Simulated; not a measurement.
# Al2Ru: substituted relatives, part 3 of 4

Aim: put other elements on the sites of Al2Ru (Ru → Si; Al → Si, Ru → Mo), relax each crystal within the symmetry of the start, and see how size, gap and stability follow.

DFT PBE, scalar-relativistic, plane waves, PAW.

## Step 9: A loose first relaxation (Si2Mo)

input.yaml reads:

```yaml
crystal:
  lattice:
    - [-1.5421175729, 1.5421175729, 4.1491500733]
    - [1.5421175729, -1.5421175729, 4.1491500733]
    - [1.5421175729, 1.5421175729, -4.1491500733]
  atoms:
    - { symbol: Si, position: [0.6593576068, 0.6593576068, 0.0] }
    - { symbol: Si, position: [0.3406423932, 0.3406423932, 0.0] }
    - { symbol: Mo, position: [0.0, 0.0, 0.0] }
basis:
  ecutwfc: 420
kpoints:
  mp_grid: { grid: [10, 10, 10] }
hamiltonian:
  xc: pbe
scf:
  occupations: { method: gaussian, width: 0.1 }
output:
  forces: true
  stress: true
  eigenvalues: true
relax:
  adjacent_minimum: "off"
  f_tol: 0.05
  max_steps: 60
  cell: { stress_tol: 0.5 }
```

On the command line:

```bash
dft run input.yaml --threads 1 --pin off --max-ram 2560MiB --backend cpu --events-out ev --progress --plain --runs-dir out
```

What it wrote:

```text
Warning: RAYON_NUM_THREADS=1 ignored (pool sized by the plan → 1); use --threads N
basis.fft_grid_basis auto: the FFT boxes are laid along the combinations [[1, 0, 1], [0, 1, 1], [0, 0, 1]] of the cell's own vectors, 3.084, 3.084 and 4.687 Å long. The dense box has 24×24×32 points. Along the cell's own vectors, as sized, it would have 32×32×32, 1.78 times as many. Of the 16 symmetry operations that the crystal satisfies within crystal.symmetry.tolerance (time reversal apart; of a slab, those that keep its plane) the dense box along the cell's own vectors carries 16, and the one as laid loses 12 of those. basis.fft_grid_basis: typed keeps the cell's own vectors: state it where this run's energies or levels are differenced outside the engine with another run's, or held beside a run that keeps those vectors.
Engine: dft, x86_64-unknown-linux-gnu
Pseudopotentials: kind: paw
Pseudopotential: Si, paw, valence charge 4, recommended cutoff 420 eV (normal), Si.paw
Pseudopotential: Mo, paw, valence charge 14, recommended cutoff 420 eV (normal), Mo.paw
Functional definition: PBE
  parameter kappa = 0.804
  parameter beta = 0.06672455060314922
  exchange = pbe_x(kappa = kappa, mu = beta*pi^2/3)
  correlation = pbe_c(beta = beta)
Crystal: 3 atoms, lattice volume = 39.469 Å³
Basis set: ecut = 420 eV, 785 PW (Γ), FFT grids on a1+a3, a2+a3, a3, exchange–correlation on 48×48×64 points (8 copies of the dense FFT grid, shifted against one another)
Bands: 15, of which v1, the nominal top of the filled ones, is band 11 counted from 1 (10 counted from 0)
Symmetry: 16 space group operations
Space group: I4/mmm (ITA 139), of the structure as read, at distance tolerance 3.4e-5 Å
k-points: 102 of 1000
Non-local potential: Si, projectors of the file, l = 0: 2, l = 1: 2, l = 2: 2
Non-local potential: Mo, projectors of the file, l = 0: 3, l = 1: 2, l = 2: 2, l = 3: 1
PAW form: soft (Blöchl's): semilocal exchange-correlation on the pseudo side does not see the compensation charge
PAW one-centre angular grid: Si, 110 points (default); XC on 64 Gauss nodes
PAW one-centre angular grid: Mo, 590 points (default); XC on 64 Gauss nodes
Initial density: superposition of atomic densities (neutral atoms: chi_scale 0, normalization atom), corrected by the library's trained network
Initial wavefunctions: pseudopotential atomic-orbital guess
Functional: x = pbe(κ = 0.804, μ = 0.2195149727645171), c = pbe(β = 0.06672455060314922)
SCF iter   1: F=—  HF=-6228.811681 eV  |F-HF|=—  |Δ(HF+E_count)|=         —  Δρ=4.66e-3  dr2=8.59e-3  ethr=1.77e-3  ⟨swp⟩=5.0  Hψ=8576  notcnv=0
preconditioner: auto → Kerker (q_TF=auto, 2.475 Å⁻¹)  [metal: Δε(μ)=0.021 eV  Ē_g=7.794 eV  σ=0.100 eV  W_gap=0.12  n_scr=10 (ndim 8)  ℏωp=22.1 eV  f_vac=0.000  D(μ)=0.75/eV (n_scr^D=2)]
SCF iter   2: F=—  HF=-6228.810543 eV  |F-HF|=—  |Δ(HF+E_count)|=   1.14e-3  Δρ=2.49e-3  dr2=2.26e-3  ethr=3.90e-5  ⟨swp⟩=1.1  Hψ=2356  notcnv=0
SCF iter   3: F=—  HF=-6228.810163 eV  |F-HF|=—  |Δ(HF+E_count)|=   3.80e-4  Δρ=5.87e-4  dr2=2.39e-4  ethr=1.03e-5  ⟨swp⟩=2.5  Hψ=2549  notcnv=0
SCF iter   4: F=—  HF=-6228.810119 eV  |F-HF|=—  |Δ(HF+E_count)|=   4.43e-5  Δρ=1.59e-4  dr2=6.46e-6  ethr=1.08e-6  ⟨swp⟩=2.5  Hψ=2032  notcnv=0
SCF iter   5: F=—  HF=-6228.810111 eV  |F-HF|=—  |Δ(HF+E_count)|=   8.03e-6  Δρ=2.44e-5  dr2=1.92e-7  ethr=2.94e-8  ⟨swp⟩=2.3  Hψ=2284  notcnv=0
SCF iter   6: F=-6228.810111 eV  HF=-6228.810111 eV  |F-HF|=3.73e-10  |Δ(HF+E_count)|=   6.49e-9  Δρ=3.46e-6  dr2=3.06e-9  ethr=4.55e-10  ⟨swp⟩=5.0  Hψ=6189  notcnv=0
SCF 1 converged in 6 iterations: F = -6228.810111 eV  dr2 = 3.06e-9
relax step   1: F+E_penalty+E_count = -6228.81011094 eV  Δ(F+E_penalty+E_count) = +0.000e0 eV  max|allowed force component| = 6.799e-1 eV/Å  Δτ_max = 0.0000 Å  P = +8.689 GPa  Ω = 39.469 Å³  (6 SCF iters, dr2 threshold 1.00e-7 eV, accepted)
Crystal: 3 atoms, lattice volume = 40.771 Å³
Basis set: ecut = 420 eV, 793 PW (Γ), FFT grids on a1+a3, a2+a3, a3, exchange–correlation on 48×48×64 points (8 copies of the dense FFT grid, shifted against one another)
Initial density: handed on by an earlier stage of this run
Initial wavefunctions: those handed on with the density
iter 1 solved again at ethr=3.55e-4 eV; its pass at ethr=3.10e-3 eV (dr2=7.80e-2 eV) is discarded
SCF iter   1: F=—  HF=-6229.143762 eV  |F-HF|=—  |Δ(HF+E_count)|=         —  Δρ=9.78e-3  dr2=7.80e-2  ethr=3.55e-4  ⟨swp⟩=1.0  Hψ=10981  notcnv=0
preconditioner: auto → Kerker (q_TF=auto, 2.462 Å⁻¹)  [metal: Δε(μ)=0.091 eV  Ē_g=7.655 eV  σ=0.100 eV  W_gap=0.48  n_scr=10 (ndim 8)  ℏωp=21.8 eV  f_vac=0.000  D(μ)=0.31/eV (n_scr^D=0)]
SCF iter   2: F=—  HF=-6229.128284 eV  |F-HF|=—  |Δ(HF+E_count)|=   1.55e-2  Δρ=5.28e-3  dr2=2.27e-2  ethr=3.54e-4  ⟨swp⟩=1.0  Hψ=1542  notcnv=0
preconditioner: auto → none  [insulator: Δε(μ)=0.142 eV  Ē_g=7.643 eV  σ=0.100 eV  W_gap=0.68  n_scr=10 (ndim 8)  ℏωp=21.8 eV  f_vac=0.000  D(μ)=0.26/eV (n_scr^D=0)  ε∞_Penn≈9.1]
SCF iter   3: F=—  HF=-6229.120762 eV  |F-HF|=—  |Δ(HF+E_count)|=   7.52e-3  Δρ=1.54e-3  dr2=1.65e-3  ethr=1.03e-4  ⟨swp⟩=2.0  Hψ=2302  notcnv=0
SCF iter   4: F=—  HF=-6229.120143 eV  |F-HF|=—  |Δ(HF+E_count)|=   6.19e-4  Δρ=2.45e-4  dr2=1.28e-5  ethr=7.52e-6  ⟨swp⟩=2.1  Hψ=2313  notcnv=0
SCF iter   5: F=—  HF=-6229.120130 eV  |F-HF|=—  |Δ(HF+E_count)|=   1.29e-5  Δρ=4.11e-5  dr2=4.20e-7  ethr=5.83e-8  ⟨swp⟩=2.5  Hψ=2586  notcnv=0
SCF iter   6: F=-6229.120130 eV  HF=-6229.120130 eV  |F-HF|=4.91e-10  |Δ(HF+E_count)|=   8.25e-8  Δρ=6.12e-6  dr2=6.31e-9  ethr=1.36e-9  ⟨swp⟩=5.0  Hψ=6657  notcnv=0
SCF 2 converged in 6 iterations: F = -6229.120130 eV  dr2 = 6.31e-9
relax step   2: F+E_penalty+E_count = -6229.12012994 eV  Δ(F+E_penalty+E_count) = -3.100e-1 eV  max|allowed force component| = 2.621e-1 eV/Å  Δτ_max = 0.0292 Å  P = +0.081 GPa  Ω = 40.771 Å³  energy of the carried Pulay correction = -3.275e-4 eV  (6 SCF iters, dr2 threshold 3.00e-7 eV, accepted)
Crystal: 3 atoms, lattice volume = 40.745 Å³
iter 1 solved again at ethr=5.87e-6 eV; its pass at ethr=3.10e-3 eV (dr2=1.29e-3 eV) is discarded
SCF iter   1: F=—  HF=-6229.124487 eV  |F-HF|=—  |Δ(HF+E_count)|=         —  Δρ=1.28e-3  dr2=1.52e-3  ethr=5.87e-6  ⟨swp⟩=2.0  Hψ=9348  notcnv=0
preconditioner: auto → none  [insulator: Δε(μ)=0.166 eV  Ē_g=7.651 eV  σ=0.100 eV  W_gap=0.75  n_scr=10 (ndim 8)  ℏωp=21.8 eV  f_vac=0.000  D(μ)=0.25/eV (n_scr^D=0)  ε∞_Penn≈9.1]
SCF iter   2: F=—  HF=-6229.124058 eV  |F-HF|=—  |Δ(HF+E_count)|=   4.29e-4  Δρ=3.11e-4  dr2=2.89e-5  ethr=5.87e-6  ⟨swp⟩=2.0  Hψ=2178  notcnv=0
SCF iter   3: F=—  HF=-6229.124041 eV  |F-HF|=—  |Δ(HF+E_count)|=   1.68e-5  Δρ=1.40e-4  dr2=4.46e-6  ethr=1.31e-7  ⟨swp⟩=2.6  Hψ=2238  notcnv=0
iter 4 did not close the SCF: its close was put off for the readings that it lacked (scf_convergence_deferred on its scf_iter line)
SCF iter   4: F=-6229.124041 eV  HF=-6229.124041 eV  |F-HF|=1.19e-8  |Δ(HF+E_count)|=   1.25e-7  Δρ=1.98e-5  dr2=6.81e-8  ethr=2.03e-8  ⟨swp⟩=2.0  Hψ=2296  notcnv=0
iter 5 did not close the SCF: its close was put off for the readings that it lacked (scf_convergence_deferred on its scf_iter line)
SCF iter   5: F=-6229.124041 eV  HF=-6229.124041 eV  |F-HF|=1.97e-10  |Δ(HF+E_count)|=   2.16e-8  Δρ=2.86e-6  dr2=1.63e-9  ethr=3.09e-10  ⟨swp⟩=2.7  Hψ=2602  notcnv=0
SCF iter   6: F=-6229.124041 eV  HF=-6229.124041 eV  |F-HF|=0.00e0  |Δ(HF+E_count)|=  3.51e-10  Δρ=4.14e-7  dr2=2.80e-11  ethr=7.42e-12  ⟨swp⟩=1.0  Hψ=4405  notcnv=0
SCF 3 converged in 6 iterations: F = -6229.124041 eV  dr2 = 2.80e-11
relax step   3: F+E_penalty+E_count = -6229.12404085 eV  Δ(F+E_penalty+E_count) = -3.911e-3 eV  max|allowed force component| = 1.030e-1 eV/Å  Δτ_max = 0.0097 Å  P = +0.128 GPa  Ω = 40.745 Å³  energy of the carried Pulay correction = -3.209e-4 eV  (6 SCF iters, dr2 threshold 3.00e-7 eV, accepted)
Crystal: 3 atoms, lattice volume = 40.780 Å³
iter 1 solved again at ethr=5.11e-7 eV; its pass at ethr=3.10e-3 eV (dr2=1.12e-4 eV) is discarded
SCF iter   1: F=—  HF=-6229.124651 eV  |F-HF|=—  |Δ(HF+E_count)|=         —  Δρ=5.72e-4  dr2=1.19e-4  ethr=5.11e-7  ⟨swp⟩=2.1  Hψ=9263  notcnv=0
preconditioner: auto → none  [insulator: Δε(μ)=0.133 eV  Ē_g=7.639 eV  σ=0.100 eV  W_gap=0.65  n_scr=10 (ndim 8)  ℏωp=21.8 eV  f_vac=0.000  D(μ)=0.29/eV (n_scr^D=0)  ε∞_Penn≈9.1]
SCF iter   2: F=—  HF=-6229.124608 eV  |F-HF|=—  |Δ(HF+E_count)|=   4.32e-5  Δρ=2.19e-4  dr2=9.14e-6  ethr=5.11e-7  ⟨swp⟩=2.1  Hψ=2130  notcnv=0
SCF iter   3: F=—  HF=-6229.124606 eV  |F-HF|=—  |Δ(HF+E_count)|=   1.85e-6  Δρ=6.52e-5  dr2=8.50e-7  ethr=4.15e-8  ⟨swp⟩=2.2  Hψ=2223  notcnv=0
iter 4 did not close the SCF: its close was put off for the readings that it lacked (scf_convergence_deferred on its scf_iter line)
SCF iter   4: F=-6229.124606 eV  HF=-6229.124606 eV  |F-HF|=4.12e-10  |Δ(HF+E_count)|=   6.86e-8  Δρ=1.09e-5  dr2=2.02e-8  ethr=3.86e-9  ⟨swp⟩=2.5  Hψ=2174  notcnv=0
iter 5 did not close the SCF: its close was put off for the readings that it lacked (scf_convergence_deferred on its scf_iter line)
SCF iter   5: F=-6229.124606 eV  HF=-6229.124606 eV  |F-HF|=1.39e-10  |Δ(HF+E_count)|=   2.41e-9  Δρ=1.22e-6  dr2=4.10e-10  ethr=9.18e-11  ⟨swp⟩=2.4  Hψ=2191  notcnv=0
SCF iter   6: F=-6229.124606 eV  HF=-6229.124606 eV  |F-HF|=2.73e-12  |Δ(HF+E_count)|=  8.19e-12  Δρ=2.30e-7  dr2=9.68e-12  ethr=1.86e-12  ⟨swp⟩=1.0  Hψ=4451  notcnv=0
SCF 4 converged in 6 iterations: F = -6229.124606 eV  dr2 = 9.68e-12
relax step   4: F+E_penalty+E_count = -6229.12460636 eV  Δ(F+E_penalty+E_count) = -5.655e-4 eV  max|allowed force component| = 3.216e-2 eV/Å  Δτ_max = 0.0073 Å  P = -0.240 GPa  Ω = 40.780 Å³  energy of the carried Pulay correction = -3.296e-4 eV  (6 SCF iters, dr2 threshold 3.00e-7 eV, accepted)
iter 1 solved again at ethr=2.20e-8 eV; its pass at ethr=3.10e-3 eV (dr2=4.83e-6 eV) is discarded
SCF iter   1: F=—  HF=-6229.124752 eV  |F-HF|=—  |Δ(HF+E_count)|=         —  Δρ=1.60e-4  dr2=6.70e-6  ethr=2.20e-8  ⟨swp⟩=2.6  Hψ=9433  notcnv=0
preconditioner: auto → none  [insulator: Δε(μ)=0.146 eV  Ē_g=7.646 eV  σ=0.100 eV  W_gap=0.69  n_scr=10 (ndim 8)  ℏωp=21.8 eV  f_vac=0.000  D(μ)=0.28/eV (n_scr^D=0)  ε∞_Penn≈9.1]
SCF iter   2: F=—  HF=-6229.124738 eV  |F-HF|=—  |Δ(HF+E_count)|=   1.38e-5  Δρ=6.25e-5  dr2=8.87e-7  ethr=2.20e-8  ⟨swp⟩=2.8  Hψ=2593  notcnv=0
iter 3 did not close the SCF: its close was put off for the readings that it lacked (scf_convergence_deferred on its scf_iter line)
SCF iter   3: F=-6229.124738 eV  HF=-6229.124738 eV  |F-HF|=4.42e-9  |Δ(HF+E_count)|=   2.27e-7  Δρ=9.18e-6  dr2=1.80e-8  ethr=4.03e-9  ⟨swp⟩=2.4  Hψ=2440  notcnv=0
iter 4 did not close the SCF: its close was put off for the readings that it lacked (scf_convergence_deferred on its scf_iter line)
SCF iter   4: F=-6229.124738 eV  HF=-6229.124738 eV  |F-HF|=9.27e-10  |Δ(HF+E_count)|=  7.44e-10  Δρ=2.24e-6  dr2=1.82e-9  ethr=8.19e-11  ⟨swp⟩=2.0  Hψ=2175  notcnv=0
iter 5 did not close the SCF: its close was put off for the readings that it lacked (scf_convergence_deferred on its scf_iter line)
SCF iter   5: F=-6229.124738 eV  HF=-6229.124738 eV  |F-HF|=9.09e-13  |Δ(HF+E_count)|=  2.70e-10  Δρ=3.28e-7  dr2=2.14e-11  ethr=8.26e-12  ⟨swp⟩=2.0  Hψ=2172  notcnv=0
SCF iter   6: F=-6229.124738 eV  HF=-6229.124738 eV  |F-HF|=0.00e0  |Δ(HF+E_count)|=  2.73e-12  Δρ=3.75e-8  dr2=3.38e-13  ethr=1.00e-12  ⟨swp⟩=1.0  Hψ=3468  notcnv=0
SCF 5 converged in 6 iterations: F = -6229.124738 eV  dr2 = 3.38e-13
relax step   5: F+E_penalty+E_count = -6229.12473778 eV  Δ(F+E_penalty+E_count) = -1.314e-4 eV  max|allowed force component| = 8.743e-4 eV/Å  Δτ_max = 0.0016 Å  P = -0.018 GPa  Ω = 40.745 Å³  energy of the carried Pulay correction = -3.211e-4 eV  (6 SCF iters, dr2 threshold 3.00e-7 eV, accepted)
Initial wavefunctions: pseudopotential atomic-orbital guess (no wavefunctions were taken with the density)
iter 1 solved again at ethr=2.41e-8 eV; its pass at ethr=3.10e-3 eV (dr2=5.30e-6 eV) is discarded
SCF iter   1: F=—  HF=-6229.125409 eV  |F-HF|=—  |Δ(HF+E_count)|=         —  Δρ=1.46e-4  dr2=7.34e-7  ethr=2.41e-8  ⟨swp⟩=3.1  Hψ=13179  notcnv=0
preconditioner: auto → none  [insulator: Δε(μ)=0.147 eV  Ē_g=7.646 eV  σ=0.100 eV  W_gap=0.69  n_scr=10 (ndim 8)  ℏωp=21.8 eV  f_vac=0.000  D(μ)=0.28/eV (n_scr^D=0)  ε∞_Penn≈9.1]
SCF iter   2: F=—  HF=-6229.125403 eV  |F-HF|=—  |Δ(HF+E_count)|=   5.68e-6  Δρ=7.09e-5  dr2=1.47e-7  ethr=3.34e-9  ⟨swp⟩=1.7  Hψ=2279  notcnv=0
iter 3 did not close the SCF: its close was put off for the readings that it lacked (scf_convergence_deferred on its scf_iter line)
SCF iter   3: F=-6229.125405 eV  HF=-6229.125405 eV  |F-HF|=1.59e-8  |Δ(HF+E_count)|=   1.82e-6  Δρ=6.65e-6  dr2=1.97e-9  ethr=6.70e-10  ⟨swp⟩=2.7  Hψ=2730  notcnv=0
iter 4 did not close the SCF: its close was put off for the readings that it lacked (scf_convergence_deferred on its scf_iter line)
SCF iter   4: F=-6229.125405 eV  HF=-6229.125405 eV  |F-HF|=5.09e-11  |Δ(HF+E_count)|=   1.63e-8  Δρ=7.22e-7  dr2=7.81e-11  ethr=8.96e-12  ⟨swp⟩=2.0  Hψ=2474  notcnv=0
iter 5 did not close the SCF: its close was put off for the readings that it lacked (scf_convergence_deferred on its scf_iter line)
SCF iter   5: F=-6229.125405 eV  HF=-6229.125405 eV  |F-HF|=3.64e-12  |Δ(HF+E_count)|=  7.28e-11  Δρ=1.39e-7  dr2=6.95e-12  ethr=1.00e-12  ⟨swp⟩=2.5  Hψ=2234  notcnv=0
SCF iter   6: F=-6229.125405 eV  HF=-6229.125405 eV  |F-HF|=0.00e0  |Δ(HF+E_count)|=    0.00e0  Δρ=3.27e-8  dr2=5.80e-13  ethr=1.00e-12  ⟨swp⟩=1.9  Hψ=3710  notcnv=0
SCF 6 converged in 6 iterations: F = -6229.125405 eV  dr2 = 5.80e-13
relax step   6: F+E_penalty+E_count = -6229.12540522 eV  Δ(F+E_penalty+E_count) = -6.674e-4 eV  max|allowed force component| = 1.273e-3 eV/Å  Δτ_max = 0.0000 Å  P = -0.000 GPa  Ω = 40.745 Å³  stress off target by 2.56e-2 GPa  SCF on the basis re-selected at this cell (its energy is not comparable with the rows above)  (6 SCF iters)
basis re-selected at this cell: Δ(F+E_penalty+E_count) = -6.674e-4 eV, ΔP = +0.017 GPa vs the last step (what re-selecting the basis moved, of the pressure what is left beyond the Pulay correction that the steps carried, after the strain that the cell walked since its last selection, with what the two solves' SCF thresholds leave and, on support functions, any second-order correction that the steps lacked; it is no measure of the basis error at this ecutwfc). This SCF's stress stands 2.56e-2 GPa from its target on what of the cell is left free (relax.cell.stress_tol is 5.00e-1 GPa) and its largest allowed force component is 1.27e-3 eV/Å (relax.f_tol is 5.00e-2 eV/Å): within both
SCF converged after 6 iterations
Free energy (F): -6229.125405 eV
Harris-Foulkes:  -6229.125405 eV  (|F-HF|=0.00e0)
Internal energy: -6229.124026 eV  (E = F + TS)
E sigma→0 (E₀):  -6229.124715 eV
Entropy (-TS):   -0.001380 eV (-0.460 meV/atom)
Fermi energy:    15.690048 eV
--- Per-component energies (eV) ---
  E_band       = -51.189113
  E_kinetic    = 530.216264
  E_local      = -1158.417611  (includes V_loc(G=0)·N_el)
  E_nonlocal   = 192.523632
  E_hartree    = 430.829053
  E_xc         = -298.077408
  E_vxc        = -328.297216  (∫ρ·V_xc dr)
  E_paw        = -4226.712953  (= ΣΔE_a)
  E_vpaw       = -148.872347  (= ΣTr[D̂ρ^β])
  E_aug_tail   = 0.000040  (compensation charges beyond the density's cutoff)
  E_ewald      = -1699.485043
  E_smearing   = -0.001380  (= −TS)
  E_closure    = 0.000000  (closes the sum)
  Σ components = -6229.125405   (vs F -6229.125405, Δ=0.00e0)
--- Forces (eV/Å), atoms counted from 1 ---
  atom   1  Si     0.00000000     0.00000000    -0.00127310
  atom   2  Si    -0.00000000    -0.00000000     0.00127310
  atom   3  Mo     0.00000000     0.00000000     0.00000000
  max |Σ_I F_I| component: 1.39e-17 eV/Å
--- Stress (GPa, compression-positive) ---
        0.012072       0.000000       0.000000
        0.000000       0.012072       0.000000
        0.000000      -0.000000      -0.025601
  P = ⅓ Tr σ = -0.0005 GPa (-0.005 kbar)
--- Band table (eV; the first three rows and the last of 102) ---
  k-point 0: bands = ["-44.9910", "-19.1334", "-19.0614", "-19.0614", "2.4203", "9.4310", "12.3205", "12.7508", "13.1572", "13.1572", "16.0945", "18.8122", "18.9885", "19.1979", "19.1979"]
  k-point 1: bands = ["-44.9878", "-19.1289", "-19.0841", "-19.0810", "2.7246", "9.6941", "11.5281", "12.4610", "12.8323", "14.0287", "15.0520", "18.1004", "18.9942", "19.3307", "19.3645"]
  k-point 2: bands = ["-44.9793", "-19.1405", "-19.1321", "-19.1172", "3.5919", "10.2301", "10.7900", "11.1941", "13.1043", "13.4044", "14.4009", "18.0681", "19.0779", "19.4517", "19.4530"]
  k-point 101: bands = ["-44.9905", "-19.1560", "-19.0630", "-19.0630", "4.2981", "5.7005", "12.2847", "13.5959", "15.1723", "15.1723", "15.2558", "15.2558", "16.2254", "20.4417", "20.7189"]
--- Relaxed structure (5 steps of the walk, 5 accepted, 1 SCFs on fresh bases) ---
  F+E_penalty+E_count = -6229.12540522 eV   max|allowed force component| = 1.273e-3 eV/Å   (the final SCF, on the basis selected at the relaxed cell)
  cell:  # Å, volume = 40.7455 Å³
    - [-1.6087783414292152, 1.6087783414292152, 3.935744529901903]
    - [1.6087783414292152, -1.6087783414292152, 3.935744529901903]
    - [1.6087783414292152, 1.6087783414292152, -3.935744529901903]
  atoms:
    - { symbol: Si, position: [0.6647283943771539, 0.6647283943771539, -1.631262938110171e-38] }
    - { symbol: Si, position: [0.33527160562284636, 0.33527160562284636, -5.259314345551011e-36] }
    - { symbol: Mo, position: [1.3936376087718508e-19, 1.3936376087718508e-19, 4.488186153424016e-35] }
```

It took 22 s on 1 thread of Intel Xeon at 2.70GHz, shared host; peak memory 0.39 GiB.

The steps of the relaxation:

| step | E - E(step 1) (eV/cell) | largest force component (eV/Å) | pressure (GPa) | volume (Å³) |
| --- | --- | --- | --- | --- |
| 1 | 0.0000 | 0.6799 | 8.69 | 39.47 |
| 2 | -0.3100 | 0.2621 | 0.08 | 40.77 |
| 3 | -0.3139 | 0.1030 | 0.13 | 40.74 |
| 4 | -0.3145 | 0.0322 | -0.24 | 40.78 |
| 5 | -0.3146 | 0.0009 | -0.02 | 40.75 |
| 6 | -0.3153 | 0.0013 | 0.00 | 40.75 |

Step 1 is the start. Step 6 repeats the geometry before it on a plane-wave basis chosen anew for that cell, so its energy need not be comparable with the rows above.

Lengths and angles in the start's conventional setting:

|  | before | after | change |
| --- | --- | --- | --- |
| a (Å) | 3.084 | 3.218 | +4.3 % |
| b (Å) | 3.084 | 3.218 | +4.3 % |
| c (Å) | 8.298 | 7.871 | -5.1 % |
| volume (Å³/atom) | 13.16 | 13.58 | +3.2 % |
| shortest distance (Å) | 2.550 | 2.593 | +1.7 % |
| space group (0.01 Å) | I4/mmm | I4/mmm | same |

The run keeps the 16 symmetry operations of the start, so it could not have lowered the symmetry.

(Part 3 of 4 ends here.)
